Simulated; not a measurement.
# LiAs+ (sextet): one geometry, many settings

Aim: run LiAs+ (sextet) at one geometry under a spread of methods and options, and see what each costs and gives.

Method: the settings change from run to run; program: unnamed code, Gaussian basis.

18 further runs of the same task are left out: 7 for a known fault of the program, 4 that didn't finish, 7 set aside as unsound or not needed.

### Step 1. The geometry

The geometry is a PBE0/def2-TZVP stationary point (not a proven minimum) of the parent state, kept for this charge and spin. No spin-orbit coupling is included. The filled d shell of As may be among the frozen orbitals whatever the setting's name suggests; the logs give the count.

2 atoms, charge 1, spin multiplicity 6.

Atoms are counted from 1 here; the program's logs count them from 0.

Bond lengths: As1–Li2 2.745 Å.

### Step 2. BCCD on UHF/cc-pVTZ

The input, in.yaml:

```yaml
crystal:
  periodic: [false, false, false]
  atoms:
    - {symbol: As, position_ang: [0.000000, 0.000000, 0.000000]}
    - {symbol: Li, position_ang: [0.000000, 0.000000, 2.745500]}
basis:
  gaussian: {orbitals: cc-pVTZ}
total_charge: 1
magnetization: {spin_polarized: true, initial_magnetization: 5}
correlation: {method: bccd, electrons: outside_noble_gas}
```

Command:

```bash
> dft run in.yaml --threads 1 --pin off --events-out ev --progress --plain --max-ram 2393MiB
```

Output, shortened:

```text
Functional definition: HF
  name "HF"
  cite "Fock, Z. Phys. 61, 126 (1930) doi:10.1007/BF01340294"
  parent pbe
[...]
446 factors; integrals over basis functions are off by at most 1.7e-3 eV
[...]
mean field -60983.87369128 eV, -2241.1160218004 hartree, gradient 2.2e-6 eV, S^2 8.751862; 4 other end points of the search recorded, 0 dependent functions left out
determinant -60983.87369128 eV, -2241.1160218004 hartree, with singles and doubles -60984.67440757 eV, -2241.1454475812 hartree
determinant -60982.73000239 eV, -2241.0739920088 hartree, with singles and doubles -60983.52532060 eV, -2241.1032194138 hartree
determinant -60981.43335783 eV, -2241.0263412000 hartree, with singles and doubles -60982.28388379 eV, -2241.0575974527 hartree
15 core orbitals not correlated: weight in the atoms' cores, before any rotation towards them, 1.000 or more for the frozen orbitals, at most 0.000 for the correlated occupied ones
reference -60983.87369128 eV, -2241.1160218004 hartree; 5, 0 occupied and 53, 58 virtual orbitals, 446 factors
second order -0.62147848 eV of doubles, -0.00000000 eV of singles
cycle   1  -0.81406836 eV  change   -1.1e-1 eV  update   1.3e-2
[...]
cycle   8  -0.82338304 eV  change    2.0e-6 eV  update   6.0e-6
Total energy: -60984.69707433 eV, -2241.1462805691 hartree
```

Run time: 3.2 s. Hardware: 1 thread of Arm Neoverse V1, shared host.

From the report: ⟨S²⟩ of the determinant 8.752 (pure sextet: 8.75); correlation -0.8234 eV; largest double amplitude 0.03.

### Step 3. BCCD(T) on ROHF/cc-pVDZ

The input, in.yaml:

```yaml
crystal:
  periodic: [false, false, false]
  atoms:
    - {symbol: As, position_ang: [0.000000, 0.000000, 0.000000]}
    - {symbol: Li, position_ang: [0.000000, 0.000000, 2.745500]}
basis:
  gaussian: {orbitals: cc-pVDZ}
total_charge: 1
magnetization: {spin_polarized: false, initial_magnetization: 5}
correlation: {method: bccd_t, electrons: outside_noble_gas}
```

Launched as before.

Output, shortened:

```text
Functional definition: HF
  name "HF"
  cite "Fock, Z. Phys. 61, 126 (1930) doi:10.1007/BF01340294"
  parent pbe
[...]
459 factors; integrals over basis functions are off by at most 3.8e-4 eV
[...]
mean field -60981.78787385 eV, -2241.0393694235 hartree, gradient 2.2e-6 eV, S^2 8.750000; 4 other end points of the search recorded, 0 dependent functions left out
[...]
determinant -60981.78787385 eV, -2241.0393694235 hartree, with singles and doubles -60982.42247747 eV, -2241.0626906763 hartree
determinant -60980.50470326 eV, -2240.9922137742 hartree, with singles and doubles -60981.09881794 eV, -2241.0140470860 hartree
determinant -60979.29943676 eV, -2240.9479210473 hartree, with singles and doubles -60979.95895376 eV, -2240.9721578500 hartree
15 core orbitals not correlated: weight in the atoms' cores, before any rotation towards them, 1.000 or more for the frozen orbitals, at most 0.000 for the correlated occupied ones
reference -60981.78787385 eV, -2241.0393694235 hartree; 5, 0 occupied and 21, 26 virtual orbitals, 459 factors
second order -0.47448149 eV of doubles, -0.00000009 eV of singles
cycle   1  -0.63791060 eV  change   -1.5e-2 eV  update   5.9e-3
[...]
cycle   7  -0.63951878 eV  change    1.1e-7 eV  update   2.1e-6
perturbative correction -0.00274763 eV, -0.0001009735 hartree
Total energy: -60982.43014026 eV, -2241.0629722788 hartree
```

It took 1.4 s on 1 thread of Arm Neoverse V1, shared host.

From the report: correlation -0.6423 eV; largest double amplitude 0.04.

### Step 4. HF/6-31G

The input, in.yaml:

```yaml
crystal:
  periodic: [false, false, false]
  atoms:
    - {symbol: As, position_ang: [0.000000, 0.000000, 0.000000]}
    - {symbol: Li, position_ang: [0.000000, 0.000000, 2.745500]}
basis:
  gaussian: {orbitals: 6-31G}
total_charge: 1
magnetization: {spin_polarized: false, initial_magnetization: 5}
hamiltonian: {xc: hf}
output: {forces: true, orbitals: {seedname: orbitals}}
```

The command is unchanged.

Output:

```text
Functional definition: HF
  name "HF"
  cite "Fock, Z. Phys. 61, 126 (1930) doi:10.1007/BF01340294"
  parent pbe
  exchange = exact_x
  correlation = 0
376 factors; integrals over basis functions are off by at most 2.9e-4 eV
mean field evaluation 1: about -60972.5558 eV, gradient 8.3e0 eV
mean field evaluation 2: about -60972.6088 eV, gradient 8.3e0 eV
mean field evaluation 4: about -60973.5730 eV, gradient 1.2e0 eV
mean field evaluation 8: about -60973.5760 eV, gradient 1.1e-1 eV
mean field evaluation 16: about -60973.5765 eV, gradient 6.7e-6 eV
mean field -60973.57651564 eV, -2240.7376075751 hartree, gradient 6.7e-6 eV, S^2 8.750000; 0 other end points of the search recorded, 0 dependent functions left out
the calculation of the forces begins
reference -60973.57651564 eV, -2240.7376075751 hartree; 20, 15 occupied and 18, 23 virtual orbitals, 376 factors
Total energy: -60973.57651564 eV, -2240.7376075751 hartree
Atom 0 at     0.000000     0.000000     0.000000 Å, force     0.000000     0.000000    -2.111146 eV/Å
Atom 1 at     0.000000     0.000000     2.745500 Å, force    -0.000000    -0.000000     2.111146 eV/Å
Dipole moment:     0.000000    -0.000000    -0.082051 e Å
```

Run time: 0.51 s. Hardware: 1 thread of Arm Neoverse V1, shared host.

### Step 5. FCI/6-31G*

The input, in.yaml:

```yaml
crystal:
  periodic: [false, false, false]
  atoms:
    - {symbol: As, position_ang: [0.000000, 0.000000, 0.000000]}
    - {symbol: Li, position_ang: [0.000000, 0.000000, 2.745500]}
basis:
  gaussian: {orbitals: "6-31G*"}
total_charge: 1
magnetization: {spin_polarized: false, initial_magnetization: 5}
correlation: {method: fci, electrons: outside_noble_gas}
scf: {lower_state_search: off}
output: {forces: true}
```

Launched as before.

Output, shortened:

```text
Functional definition: HF
  name "HF"
  cite "Fock, Z. Phys. 61, 126 (1930) doi:10.1007/BF01340294"
  parent pbe
[...]
757 factors; integrals over basis functions are off by at most 1.7e-7 eV
[...]
mean field -60974.70039066 eV, -2240.7789092202 hartree, gradient 6.0e-6 eV, S^2 8.750000; 0 other end points of the search recorded, 0 dependent functions left out
15 core orbitals not correlated: weight in the atoms' cores, before any rotation towards them, 1.000 or more for the frozen orbitals, at most 0.000 for the correlated occupied ones
reference -60974.70039066 eV, -2240.7789092202 hartree; 5, 0 occupied and 30, 35 virtual orbitals, 757 factors
state -60975.33331473 eV, -2240.8021687510 hartree
[...]
Total energy: -60975.33331473 eV, -2240.8021687510 hartree
Atom 0 at     0.000000     0.000000     0.000000 Å, force    -0.000000    -0.000000    -2.058468 eV/Å
Atom 1 at     0.000000     0.000000     2.745500 Å, force     0.000000     0.000000     2.058468 eV/Å
Dipole moment:     0.000000     0.000000    -0.001756 e Å
Checks for a lower state left out: starts, cluster_reference, orbital_swaps, neighbouring_geometries, increment
```

Run time: 13 s. Hardware: 1 thread of Arm Neoverse V1, shared host; peak memory 0.25 GiB.

From the report: 81,636 determinants, symmetry A2.

### Step 6. CASSCF(5,10)/def2-SVP

The input, in.yaml:

```yaml
crystal:
  periodic: [false, false, false]
  atoms:
    - {symbol: As, position_ang: [0.000000, 0.000000, 0.000000]}
    - {symbol: Li, position_ang: [0.000000, 0.000000, 2.745500]}
basis:
  gaussian: {orbitals: def2-SVP}
total_charge: 1
magnetization: {spin_polarized: false, initial_magnetization: 5}
correlation: {active_space: {window: {electrons: 5, orbitals: 10}, states: [{multiplicity: 6, weights: [1, 1, 1, 1]}], root: 1}}
```

Same command.

Output:

```text
Functional definition: HF
  name "HF"
  cite "Fock, Z. Phys. 61, 126 (1930) doi:10.1007/BF01340294"
  parent pbe
  exchange = exact_x
  correlation = 0
673 factors; integrals over basis functions are off by at most 2.2e-7 eV
mean field evaluation 1: about -60973.7968 eV, gradient 8.5e0 eV
mean field evaluation 2: about -60973.8247 eV, gradient 8.4e0 eV
mean field evaluation 4: about -60974.7747 eV, gradient 1.2e0 eV
mean field evaluation 8: about -60974.7786 eV, gradient 2.2e-1 eV
mean field evaluation 16: about -60974.7810 eV, gradient 1.9e-6 eV
mean field -60974.78099013 eV, -2240.7818711964 hartree, gradient 1.9e-6 eV, S^2 8.750000; 2 other end points of the search recorded, 0 dependent functions left out
reference -60974.78099013 eV, -2240.7818711964 hartree; 20, 15 occupied and 21, 26 virtual orbitals, 673 factors
state -60974.92771731 eV, -2240.7872633205 hartree
state -60973.47033519 eV, -2240.7337055155 hartree
state -60973.46482919 eV, -2240.7335031740 hartree
state -60972.29788378 eV, -2240.6906187209 hartree
Total energy: -60973.47033519 eV, -2240.7337055155 hartree
```

Run time: 9 s. Hardware: 1 thread of Arm Neoverse V1, shared host.

From the report: 252 determinants; active occupations (of the averaged states) 1.00, 1.00, 1.00, 1.00, 0.25, 0.25, 0.25, 0.25, 0.00, 0.00.

### Step 7. All runs side by side

```tsv
level	correlated	functions	energy (eV)	time
BCCD on UHF/cc-pVTZ	outside noble gas	73	-60984.6971	3.2 s
BCCD(T) on ROHF/cc-pVDZ	outside noble gas	41	-60982.4301	1.4 s
HF/6-31G		38	-60973.5765	0.51 s
FCI/6-31G*	outside noble gas	50	-60975.3333	13 s
CASSCF(5,10)/def2-SVP (excited root 1 of an average)		41	-60973.4703	9 s
```

### Step 8. What came out

```
quantity             value
    runs                 5
quickest  HF/6-31G, 0.51 s
 slowest  FCI/6-31G*, 13 s
```

What this shows: Total energies in different bases, with other cores or another treatment of relativity can't be set against each other. FCI/6-31G* took 25 times as long as HF/6-31G; the jobs differ in more than the method.
